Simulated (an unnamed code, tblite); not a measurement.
**[Ni(H2O)4]2+ (NiH8O4 (+2)): spin states and exact exchange**

Aim: set other spin states of [Ni(H2O)4]2+ (NiH8O4 (+2)) against its triplet, on many levels of theory.

Program: unnamed code, Gaussian basis. Level of theory: as each input shows. These are calculated values, not measurements.

Levels to be run: singlet, relaxed (GFN1-xTB, GFN2-xTB, PBE0-D4/def2-TZVP, PBE-D4/def2-TZVP, r2SCAN-D4/def2-TZVP, HF/def2-TZVP, LDA/def2-TZVP, HSE06-D4/def2-TZVP, B3LYP-D4/def2-TZVP, r2SCAN0-D4/def2-TZVP, PBE+10HF/def2-SVP, PBE+15HF/def2-SVP, PBE+40HF/def2-SVP, HF/STO-3G, CCSD(T)/def2-SVP, MP2/def2-TZVP); broken-symmetry singlet, at the geometry of the singlet (PBE0-D4/def2-TZVP, PBE-D4/def2-TZVP, r2SCAN-D4/def2-TZVP); the triplet's energies come from earlier runs.

## (1) The relaxed structure

The geometry is that of the triplet, from an earlier relaxation (PBE-D4/def2-SVP).

13 atoms, charge 2, spin multiplicity 3.

Atoms are counted from 1 here; the program's logs count them from 0.

Bond lengths: Ni1–O2 1.959 Å, Ni1–O5 1.979 Å, Ni1–O8 2.002 Å, Ni1–O11 1.983 Å, O2–H3 0.983 Å, O2–H4 0.983 Å, O5–H6 0.982 Å, O5–H7 0.983 Å, O8–H9 0.982 Å, O8–H10 0.983 Å, O11–H12 0.982 Å, O11–H13 0.983 Å. Angles: O2–Ni1–O5 103.7°, O2–Ni1–O8 116.3°, O2–Ni1–O11 102.4°, O5–Ni1–O8 92.1°, O5–Ni1–O11 143.7°, O8–Ni1–O11 98.5°, Ni1–O2–H3 125.3°, Ni1–O2–H4 125.6°, H3–O2–H4 106.9°, Ni1–O5–H6 123.9°, Ni1–O5–H7 128.4°, H6–O5–H7 107.1°, Ni1–O8–H9 125.1°, Ni1–O8–H10 124.4°, H9–O8–H10 106.7°, Ni1–O11–H12 127.0°, Ni1–O11–H13 126.0°, H12–O11–H13 106.6°.

Formally the metal is d8. No spin-orbit coupling is included. The ion is computed in the gas phase, without counter-ions or solvent.

## (2) Relaxing the singlet

File in.yaml:

```yaml
crystal:
  periodic: [false, false, false]
  atoms:
    - {symbol: Ni, position_ang: [0.154374, -0.229355, -0.099394]}
    - {symbol: O, position_ang: [0.449638, -0.291975, 1.835910]}
    - {symbol: H, position_ang: [1.085989, 0.269450, 2.332765]}
    - {symbol: H, position_ang: [-0.166755, -0.679540, 2.496720]}
    - {symbol: O, position_ang: [1.836280, 0.536461, -0.806027]}
    - {symbol: H, position_ang: [1.915913, 1.448154, -1.163178]}
    - {symbol: H, position_ang: [2.745920, 0.168994, -0.747876]}
    - {symbol: O, position_ang: [-0.920565, 1.314539, -0.784047]}
    - {symbol: H, position_ang: [-1.417188, 1.949978, -0.223466]}
    - {symbol: H, position_ang: [-1.317537, 1.359126, -1.682098]}
    - {symbol: O, position_ang: [-1.186627, -1.664066, -0.372099]}
    - {symbol: H, position_ang: [-2.152376, -1.552175, -0.509381]}
    - {symbol: H, position_ang: [-1.027065, -2.629592, -0.277828]}
basis:
  gaussian: {orbitals: def2-SVP}
total_charge: 2
hamiltonian: {xc: pbe, dispersion: d4}
scf: {lower_state_search: "off"}
output: {orbitals: {seedname: orbitals}}
relax: {f_tol: 0.02, max_steps: 100}
```

Launch:

```bash
> dft run in.yaml --threads 4 --pin off --events-out ev --progress --plain --max-ram 8704MiB
```

The log of the run (excerpt; [...] marks lines left out):

```text
Functional definition: PBE
  name "PBE"
  cite "Perdew, Burke & Ernzerhof, Phys. Rev. Lett. 77, 3865 (1996) doi:10.1103/PhysRevLett.77.3865"
  parent pbe
[...]
1428 factors; their error is unknown
[...]
mean field -49318.12998712 eV, -1812.4078479976 hartree, gradient 2.0e-6 eV, S^2 0.000000; 0 other end points of the search recorded, 0 dependent functions left out
[...]
reference -49318.13004007 eV, -1812.4078499432 hartree; 33, 33 occupied and 94, 94 virtual orbitals, 1428 factors
relax step   1: F+E_penalty+E_count = -49318.29639751 eV  Δ(F+E_penalty+E_count) = +0.000e0 eV  max|allowed force component| = 7.481e-1 eV/Å  Δτ_max = 0.0000 Å  (43 SCF iters, accepted)
[...]
relax step   5: F+E_penalty+E_count = -49319.18836065 eV  Δ(F+E_penalty+E_count) = -1.841e-1 eV  max|allowed force component| = 2.907e-1 eV/Å  Δτ_max = 0.1948 Å  (29 SCF iters, accepted)
[...]
relax step   9: F+E_penalty+E_count = -49319.53146113 eV  Δ(F+E_penalty+E_count) = -8.027e-2 eV  max|allowed force component| = 1.938e-1 eV/Å  Δτ_max = 0.1999 Å  (28 SCF iters, accepted)
[...]
relax step  13: F+E_penalty+E_count = -49319.57514866 eV  Δ(F+E_penalty+E_count) = -4.799e-3 eV  max|allowed force component| = 2.083e-2 eV/Å  Δτ_max = 0.0977 Å  (21 SCF iters, accepted)
[...]
relax step  17: F+E_penalty+E_count = -49319.57891036 eV  Δ(F+E_penalty+E_count) = -9.692e-5 eV  max|allowed force component| = 1.945e-2 eV/Å  Δτ_max = 0.0250 Å  (23 SCF iters, accepted)
Total energy: -49319.57896973 eV, -1812.4610971263 hartree
Atom 0 at     0.040680     0.003590     0.022161 Å, force     0.003533     0.002942     0.002005 eV/Å
Atom 1 at     0.951278    -0.866457     1.431855 Å, force    -0.010106    -0.011528     0.015645 eV/Å
Atom 2 at     1.267152    -0.330612     2.197585 Å, force    -0.004744    -0.009771    -0.007741 eV/Å
Atom 3 at     0.561823    -1.698396     1.789992 Å, force     0.012134     0.019010    -0.005596 eV/Å
Atom 4 at     1.562093     1.121954    -0.084494 Å, force     0.005921    -0.002022    -0.007164 eV/Å
Atom 5 at     1.510631     1.920106    -0.660341 Å, force     0.001361    -0.003935     0.003210 eV/Å
Atom 6 at     2.448137     0.711017    -0.223223 Å, force    -0.009402     0.005489     0.001037 eV/Å
Atom 7 at    -0.706969     0.940246    -1.459674 Å, force     0.002435     0.000958     0.001261 eV/Å
Atom 8 at    -1.580240     1.391169    -1.400304 Å, force    -0.002313     0.001817     0.001385 eV/Å
Atom 9 at    -0.618147     0.599621    -2.379801 Å, force     0.000117    -0.002034    -0.003140 eV/Å
Atom 10 at    -1.439997    -1.161323     0.311322 Å, force    -0.019455    -0.006054    -0.004522 eV/Å
Atom 11 at    -2.212247    -0.885165     0.858095 Å, force     0.015360    -0.005528    -0.011513 eV/Å
Atom 12 at    -1.784193    -1.745749    -0.403171 Å, force     0.005159     0.010655     0.015132 eV/Å
Dipole moment:    -0.405828    -0.038354    -0.220244 e Å
Checks for a lower state left out: stability, starts, cluster_reference, orbital_swaps, neighbouring_geometries, increment
```

Run time: 25 s. Hardware: 4 threads of Intel Xeon Platinum 8259CL at 2.50GHz, shared host.

Along the way: (the energy doesn't fall at every step)

| step | energy from step 1 (eV) | largest force component (eV/Å) |
| --- | --- | --- |
| 1 | 0.0000 | 0.7481 |
| 2 | -0.2395 | 0.7597 |
| 3 | -0.4824 | 0.3429 |
| 4 | -0.7079 | 0.2482 |
| 5 | -0.8920 | 0.2907 |
| 6 | -1.0212 | 0.3606 |
| 7 | -1.1170 | 0.3614 |
| 8 | -1.1548 | 1.3781 |
| 9 | -1.2351 | 0.1938 |
| 10 | -1.2637 | 0.0860 |
| 11 | -1.2740 | 0.0284 |
| 12 | -1.2457 | 0.8779 |
| 13 | -1.2788 | 0.0208 |
| 14 | -1.2790 | 0.2519 |
| 15 | -1.2822 | 0.0180 |
| 16 | -1.2824 | 0.0148 |
| 17 | -1.2825 | 0.0195 |

The force was under the threshold of 0.02 eV/Å already at step 15, but the program went on to step 17.

Distances of close pairs at the start and the end, largest changes first:

| bond | before (Å) | after (Å) | change (Å) |
| --- | --- | --- | --- |
| Ni1–O8 | 2.002 | 1.906 | -0.096 |
| Ni1–O5 | 1.979 | 1.891 | -0.087 |
| Ni1–O11 | 1.983 | 1.906 | -0.077 |
| Ni1–O2 | 1.959 | 1.890 | -0.068 |
| O11–H12 | 0.982 | 0.986 | +0.004 |
| O5–H7 | 0.983 | 0.987 | +0.004 |
| O2–H3 | 0.983 | 0.987 | +0.003 |
| O5–H6 | 0.982 | 0.986 | +0.003 |

## (3) Singlet, GFN1-xTB

Tight binding, by tblite at 300 K electronic temperature and without a spin-polarisation term:

```python
tblite.interface.Calculator('GFN1-xTB', numbers, positions, charge=2, uhf=0).singlepoint()
```

Energy -713.1034 eV, HOMO -22.14 eV, LUMO -20.47 eV.

## (4) Singlet, GFN2-xTB

Tight binding, by tblite at 300 K electronic temperature and without a spin-polarisation term:

```python
tblite.interface.Calculator('GFN2-xTB', numbers, positions, charge=2, uhf=0).singlepoint()
```

Energy -657.7573 eV, HOMO -20.46 eV, LUMO -18.77 eV.

## (5) Singlet, PBE0-D4/def2-TZVP

start.molden holds the orbitals of an earlier run on this state, given as this run's starting guess.

File in.yaml:

```yaml
crystal:
  periodic: [false, false, false]
  atoms:
    - {symbol: Ni, position_ang: [0.040680, 0.003590, 0.022161]}
    - {symbol: O, position_ang: [0.951278, -0.866457, 1.431855]}
    - {symbol: H, position_ang: [1.267152, -0.330612, 2.197585]}
    - {symbol: H, position_ang: [0.561823, -1.698396, 1.789992]}
    - {symbol: O, position_ang: [1.562093, 1.121954, -0.084494]}
    - {symbol: H, position_ang: [1.510631, 1.920106, -0.660341]}
    - {symbol: H, position_ang: [2.448137, 0.711017, -0.223223]}
    - {symbol: O, position_ang: [-0.706969, 0.940246, -1.459674]}
    - {symbol: H, position_ang: [-1.580240, 1.391169, -1.400304]}
    - {symbol: H, position_ang: [-0.618147, 0.599621, -2.379801]}
    - {symbol: O, position_ang: [-1.439997, -1.161323, 0.311322]}
    - {symbol: H, position_ang: [-2.212247, -0.885165, 0.858095]}
    - {symbol: H, position_ang: [-1.784193, -1.745749, -0.403171]}
basis:
  gaussian: {orbitals: def2-TZVP, initial_orbitals: start.molden}
total_charge: 2
hamiltonian: {xc: pbe0, dispersion: d4}
scf: {omitted_lower_state_checks: [starts]}
output: {orbitals: {seedname: orbitals}}
```

Launched as before.

The log of the run:

```text
Functional definition: PBE0
  name "PBE0"
  cite "Adamo & Barone, J. Chem. Phys. 110, 6158 (1999) doi:10.1063/1.478522"
  cite "Perdew, Burke & Ernzerhof, Phys. Rev. Lett. 77, 3865 (1996) doi:10.1103/PhysRevLett.77.3865"
  parent pbe
  parameter a = 0.25
  parameter kappa = 0.804
  parameter beta = 0.06672455060314922
  exchange = (1 - a)*pbe_x(kappa = kappa, mu = beta*pi^2/3) + a*exact_x
  correlation = pbe_c(beta = beta)
these checks for a lower state are left out or cut short: starts
1494 factors; their error is unknown
mean field evaluation 1: about -49329.9407 eV, gradient 1.9e2 eV
mean field evaluation 2: about -49334.8889 eV, gradient 6.6e0 eV
mean field evaluation 4: about -49335.1570 eV, gradient 5.1e-1 eV
mean field evaluation 8: about -49335.1574 eV, gradient 2.0e-5 eV
mean field -49335.15742464 eV, -1813.0335947849 hartree, gradient 2.0e-5 eV, S^2 0.000000; 0 other end points of the search recorded, 0 dependent functions left out
reference -49335.15745320 eV, -1813.0335958345 hartree; 33, 33 occupied and 184, 184 virtual orbitals, 1494 factors
Total energy: -49335.30506601 eV, -1813.0390205049 hartree
Checks for a lower state left out: starts
```

It took 3.8 s on 4 threads of Intel Xeon Platinum 8259CL at 2.50GHz, shared host; peak memory 0.64 GiB.

HOMO -18.42 eV, LUMO -13.15 eV.

## (6) Singlet, PBE-D4/def2-TZVP

in.yaml: that of step 5 with these lines changed.

```diff
@@ -19,3 +19,3 @@
 total_charge: 2
-hamiltonian: {xc: pbe0, dispersion: d4}
+hamiltonian: {xc: pbe, dispersion: d4}
 scf: {omitted_lower_state_checks: [starts]}
```

The command is unchanged.

The log of the run:

```text
Functional definition: PBE
  name "PBE"
  cite "Perdew, Burke & Ernzerhof, Phys. Rev. Lett. 77, 3865 (1996) doi:10.1103/PhysRevLett.77.3865"
  parent pbe
  parameter kappa = 0.804
  parameter beta = 0.06672455060314922
  exchange = pbe_x(kappa = kappa, mu = beta*pi^2/3)
  correlation = pbe_c(beta = beta)
these checks for a lower state are left out or cut short: starts
1403 factors; their error is unknown
mean field evaluation 1: about -49335.0199 eV, gradient 1.3e1 eV
mean field evaluation 2: about -49335.3555 eV, gradient 7.2e-1 eV
mean field evaluation 4: about -49335.3231 eV, gradient 5.1e-1 eV
mean field evaluation 8: about -49335.3234 eV, gradient 1.0e-5 eV
mean field -49335.32335337 eV, -1813.0396925530 hartree, gradient 1.0e-5 eV, S^2 0.000000; 0 other end points of the search recorded, 0 dependent functions left out
reference -49335.32339620 eV, -1813.0396941271 hartree; 33, 33 occupied and 184, 184 virtual orbitals, 1403 factors
Total energy: -49335.49862026 eV, -1813.0461334925 hartree
Checks for a lower state left out: starts
```

It took 2.9 s on 4 threads of Intel Xeon Platinum 8259CL at 2.50GHz, shared host.

HOMO -15.70 eV, LUMO -14.95 eV.

## (7) Singlet, r2SCAN-D4/def2-TZVP

in.yaml: that of step 6 with these lines changed.

```diff
@@ -19,3 +19,3 @@
 total_charge: 2
-hamiltonian: {xc: pbe, dispersion: d4}
+hamiltonian: {xc: r2scan, dispersion: d4}
 scf: {omitted_lower_state_checks: [starts]}
```

Same command.

The log of the run:

```text
Functional definition: r2SCAN
  name "r2SCAN"
  cite "Furness, Kaplan, Ning, Perdew & Sun, J. Phys. Chem. Lett. 11, 8208 (2020) doi:10.1021/acs.jpclett.0c02405"
  cite "Furness, Kaplan, Ning, Perdew & Sun, J. Phys. Chem. Lett. 11, 9248 (2020) doi:10.1021/acs.jpclett.0c03077"
  parent r2scan
  parameter k0 = 0.174
  parameter k1 = 0.065
  parameter a1 = 4.9479
  exchange = r2scan_x(k0 = k0, k1 = k1, a1 = a1)
  correlation = r2scan_c
these checks for a lower state are left out or cut short: starts
1403 factors; their error is unknown
mean field evaluation 1: about -49346.1803 eV, gradient 6.8e0 eV
mean field evaluation 2: about -49346.2887 eV, gradient 2.9e-1 eV
mean field evaluation 4: about -49346.2546 eV, gradient 1.1e-3 eV
mean field -49346.25455714 eV, -1813.4414068821 hartree, gradient 2.6e-5 eV, S^2 0.000000; 0 other end points of the search recorded, 0 dependent functions left out
reference -49346.25456879 eV, -1813.4414073105 hartree; 33, 33 occupied and 184, 184 virtual orbitals, 1403 factors
Total energy: -49346.29866679 eV, -1813.4430278820 hartree
Checks for a lower state left out: starts
```

Run time: 4.8 s. Hardware: 4 threads of Intel Xeon Platinum 8259CL at 2.50GHz, shared host.

From the report: HOMO -16.01 eV, LUMO -14.75 eV.

## (8) Singlet, HF/def2-TZVP

in.yaml: that of step 7 with these lines changed.

```diff
@@ -19,3 +19,3 @@
 total_charge: 2
-hamiltonian: {xc: r2scan, dispersion: d4}
+hamiltonian: {xc: hf}
 scf: {omitted_lower_state_checks: [starts]}
```

Same command.

The log of the run:

```text
Functional definition: HF
  name "HF"
  cite "Fock, Z. Phys. 61, 126 (1930) doi:10.1007/BF01340294"
  parent pbe
  exchange = exact_x
  correlation = 0
these checks for a lower state are left out or cut short: starts
1699 factors; their error is unknown
mean field evaluation 1: about -49264.8221 eV, gradient 3.7e1 eV
mean field evaluation 2: about -49266.9440 eV, gradient 2.8e0 eV
mean field evaluation 4: about -49267.5301 eV, gradient 7.0e-1 eV
mean field evaluation 8: about -49267.5305 eV, gradient 6.6e-3 eV
mean field -49267.53053271 eV, -1810.5483523454 hartree, gradient 3.4e-5 eV, S^2 0.000000; 0 other end points of the search recorded, 0 dependent functions left out
reference -49267.53053271 eV, -1810.5483523454 hartree; 33, 33 occupied and 184, 184 virtual orbitals, 1699 factors
Total energy: -49267.53053271 eV, -1810.5483523454 hartree
Checks for a lower state left out: starts
```

Wall time 7 s (4 threads of Intel Xeon Platinum 8259CL at 2.50GHz, shared host); peak memory 0.84 GiB.

From the report: HOMO -24.65 eV, LUMO -6.66 eV.

## (9) Singlet, LDA/def2-TZVP

in.yaml: that of step 8 with these lines changed.

```diff
@@ -19,3 +19,3 @@
 total_charge: 2
-hamiltonian: {xc: hf}
+hamiltonian: {xc: lda}
 scf: {omitted_lower_state_checks: [starts]}
```

Launched as before.

The log of the run:

```text
Functional definition: SPW92
  name "SPW92"
  cite "Dirac, Proc. Camb. Phil. Soc. 26, 376 (1930) doi:10.1017/S0305004100016108"
  cite "Slater, Phys. Rev. 81, 385 (1951) doi:10.1103/PhysRev.81.385"
  cite "Perdew & Wang, Phys. Rev. B 45, 13244 (1992) doi:10.1103/PhysRevB.45.13244"
  exchange = slater_x
  correlation = pw_c
these checks for a lower state are left out or cut short: starts
1403 factors; their error is unknown
mean field evaluation 1: about -49218.0376 eV, gradient 5.0e1 eV
mean field evaluation 2: about -49218.8292 eV, gradient 1.6e0 eV
mean field evaluation 4: about -49218.8193 eV, gradient 4.9e-1 eV
mean field evaluation 8: about -49218.8196 eV, gradient 1.7e-5 eV
mean field -49218.81957378 eV, -1808.7582576224 hartree, gradient 1.7e-5 eV, S^2 0.000000; 0 other end points of the search recorded, 0 dependent functions left out
reference -49218.81961227 eV, -1808.7582590367 hartree; 33, 33 occupied and 184, 184 virtual orbitals, 1403 factors
Total energy: -49218.81961227 eV, -1808.7582590367 hartree
Checks for a lower state left out: starts
```

Wall time 1.6 s (4 threads of Intel Xeon Platinum 8259CL at 2.50GHz, shared host).

From the report: HOMO -15.88 eV, LUMO -15.24 eV.

## (10) Singlet, HSE06-D4/def2-TZVP

in.yaml: that of step 9 with these lines changed.

```diff
@@ -19,3 +19,3 @@
 total_charge: 2
-hamiltonian: {xc: lda}
+hamiltonian: {xc: hse06, dispersion: d4}
 scf: {omitted_lower_state_checks: [starts]}
```

The command is unchanged.

The log of the run (excerpt; [...] marks lines left out):

```text
Functional definition: HSE06
  name "HSE06"
  cite "Heyd, Scuseria & Ernzerhof, J. Chem. Phys. 118, 8207 (2003) doi:10.1063/1.1564060"
  cite "Krukau, Vydrov, Izmaylov & Scuseria, J. Chem. Phys. 125, 224106 (2006) doi:10.1063/1.2404663"
  cite "Heyd & Scuseria, J. Chem. Phys. 120, 7274 (2004) doi:10.1063/1.1668634"
  cite "Ernzerhof & Perdew, J. Chem. Phys. 109, 3313 (1998) doi:10.1063/1.476928"
  cite "Perdew, Burke & Ernzerhof, Phys. Rev. Lett. 77, 3865 (1996) doi:10.1103/PhysRevLett.77.3865"
  parent pbe
[...]
  # The whole range is PBE's own exchange, as in plane waves. The composition of these papers is wPBEh.
[...]
1494 factors; their error is unknown
105 factors; integrals over basis functions are off by at most 3.1e-7 eV
[...]
mean field -49334.66222016 eV, -1813.0153963556 hartree, gradient 9.5e-6 eV, S^2 0.000000; 0 other end points of the search recorded, 0 dependent functions left out
reference -49334.66225822 eV, -1813.0153977545 hartree; 33, 33 occupied and 184, 184 virtual orbitals, 1494 factors
Total energy: -49334.79941526 eV, -1813.0204381827 hartree
Checks for a lower state left out: starts
```

It took 4.3 s on 4 threads of Intel Xeon Platinum 8259CL at 2.50GHz, shared host; peak memory 0.66 GiB.

HOMO -18.00 eV, LUMO -13.54 eV.

## (11) Singlet, B3LYP-D4/def2-TZVP

in.yaml: that of step 10 with these lines changed.

```diff
@@ -19,3 +19,3 @@
 total_charge: 2
-hamiltonian: {xc: hse06, dispersion: d4}
+hamiltonian: {xc: {name: B3LYP}, dispersion: d4}
 scf: {omitted_lower_state_checks: [starts]}
```

Launched as before.

The log of the run (excerpt; [...] marks lines left out):

```text
Functional definition: B3LYP
  name "B3LYP"
  cite "Stephens, Devlin, Chabalowski & Frisch, J. Phys. Chem. 98, 11623 (1994) doi:10.1021/j100096a001"
  cite "Becke, Phys. Rev. A 38, 3098 (1988) doi:10.1103/PhysRevA.38.3098"
  cite "Lee, Yang & Parr, Phys. Rev. B 37, 785 (1988) doi:10.1103/PhysRevB.37.785"
  cite "Vosko, Wilk & Nusair, Can. J. Phys. 58, 1200 (1980) doi:10.1139/p80-159"
[...]
1468 factors; their error is unknown
[...]
mean field -49351.88835345 eV, -1813.6484450780 hartree, gradient 2.0e-5 eV, S^2 0.000000; 0 other end points of the search recorded, 0 dependent functions left out
reference -49351.88859643 eV, -1813.6484540072 hartree; 33, 33 occupied and 184, 184 virtual orbitals, 1468 factors
Total energy: -49352.16942516 eV, -1813.6587742727 hartree
Checks for a lower state left out: starts
```

Run time: 3.6 s. Hardware: 4 threads of Intel Xeon Platinum 8259CL at 2.50GHz, shared host; peak memory 0.63 GiB.

Report: HOMO -18.00 eV, LUMO -13.60 eV.

## (12) Singlet, r2SCAN0-D4/def2-TZVP

in.yaml: that of step 11 with these lines changed.

```diff
@@ -19,3 +19,3 @@
 total_charge: 2
-hamiltonian: {xc: {name: B3LYP}, dispersion: d4}
+hamiltonian: {xc: {name: r2SCAN0}, dispersion: d4}
 scf: {omitted_lower_state_checks: [starts]}
```

Launched as before.

The log of the run (excerpt; [...] marks lines left out):

```text
Functional definition: r2SCAN0
  name "r2SCAN0"
  cite "Bursch, Neugebauer, Ehlert & Grimme, J. Chem. Phys. 156, 134105 (2022) doi:10.1063/5.0086040"
  cite "Furness, Kaplan, Ning, Perdew & Sun, J. Phys. Chem. Lett. 11, 8208 (2020) doi:10.1021/acs.jpclett.0c02405"
  cite "Furness, Kaplan, Ning, Perdew & Sun, J. Phys. Chem. Lett. 11, 9248 (2020) doi:10.1021/acs.jpclett.0c03077"
  parent r2scan
[...]
1494 factors; their error is unknown
[...]
mean field -49343.45836174 eV, -1813.3386485967 hartree, gradient 1.8e-5 eV, S^2 0.000000; 0 other end points of the search recorded, 0 dependent functions left out
reference -49343.45837029 eV, -1813.3386489110 hartree; 33, 33 occupied and 184, 184 virtual orbitals, 1494 factors
Total energy: -49343.50957448 eV, -1813.3405306302 hartree
Checks for a lower state left out: starts
```

Run time: 5.5 s. Hardware: 4 threads of Intel Xeon Platinum 8259CL at 2.50GHz, shared host; peak memory 0.67 GiB.

From the report: HOMO -18.69 eV, LUMO -12.91 eV.

## (13) Singlet, PBE+10HF/def2-SVP

in.yaml: that of step 12 with these lines changed.

```diff
@@ -17,5 +17,5 @@
 basis:
-  gaussian: {orbitals: def2-TZVP, initial_orbitals: start.molden}
+  gaussian: {orbitals: def2-SVP, initial_orbitals: start.molden}
 total_charge: 2
-hamiltonian: {xc: {name: r2SCAN0}, dispersion: d4}
+hamiltonian: {xc: {text: "exchange = 0.90*pbe_x + 0.10*exact_x\ncorrelation = pbe_c"}}
 scf: {omitted_lower_state_checks: [starts]}
```

Same command.

The log of the run:

```text
Functional definition: unnamed
  exchange = 0.90*pbe_x + 0.10*exact_x
  correlation = pbe_c
these checks for a lower state are left out or cut short: starts
1428 factors; their error is unknown
mean field evaluation 1: about -49319.0267 eV, gradient 1.2e1 eV
mean field evaluation 2: about -49319.3739 eV, gradient 3.1e-1 eV
mean field evaluation 4: about -49319.4124 eV, gradient 3.3e-3 eV
mean field -49319.41240212 eV, -1812.4549758794 hartree, gradient 5.9e-5 eV, S^2 0.000000; 0 other end points of the search recorded, 0 dependent functions left out
reference -49319.41245351 eV, -1812.4549777680 hartree; 33, 33 occupied and 94, 94 virtual orbitals, 1428 factors
Total energy: -49319.41245351 eV, -1812.4549777680 hartree
Checks for a lower state left out: starts
```

It took 1.8 s on 4 threads of Intel Xeon Platinum 8259CL at 2.50GHz, shared host.

Report: HOMO -16.44 eV, LUMO -14.03 eV.

## (14) Singlet, PBE+15HF/def2-SVP

in.yaml: that of step 13 with these lines changed.

```diff
@@ -19,3 +19,3 @@
 total_charge: 2
-hamiltonian: {xc: {text: "exchange = 0.90*pbe_x + 0.10*exact_x\ncorrelation = pbe_c"}}
+hamiltonian: {xc: {text: "exchange = 0.85*pbe_x + 0.15*exact_x\ncorrelation = pbe_c"}}
 scf: {omitted_lower_state_checks: [starts]}
```

Launched as before.

The log of the run:

```text
Functional definition: unnamed
  exchange = 0.85*pbe_x + 0.15*exact_x
  correlation = pbe_c
these checks for a lower state are left out or cut short: starts
1456 factors; their error is unknown
mean field evaluation 1: about -49319.0617 eV, gradient 1.2e1 eV
mean field evaluation 2: about -49319.3700 eV, gradient 2.5e-1 eV
mean field evaluation 4: about -49319.4502 eV, gradient 1.4e-3 eV
mean field -49319.45020572 eV, -1812.4563651363 hartree, gradient 1.8e-5 eV, S^2 0.000000; 0 other end points of the search recorded, 0 dependent functions left out
reference -49319.45025337 eV, -1812.4563668873 hartree; 33, 33 occupied and 94, 94 virtual orbitals, 1456 factors
Total energy: -49319.45025337 eV, -1812.4563668873 hartree
Checks for a lower state left out: starts
```

It took 2 s on 4 threads of Intel Xeon Platinum 8259CL at 2.50GHz, shared host.

HOMO -17.02 eV, LUMO -13.70 eV.

(Continued in part 2 of 2.)
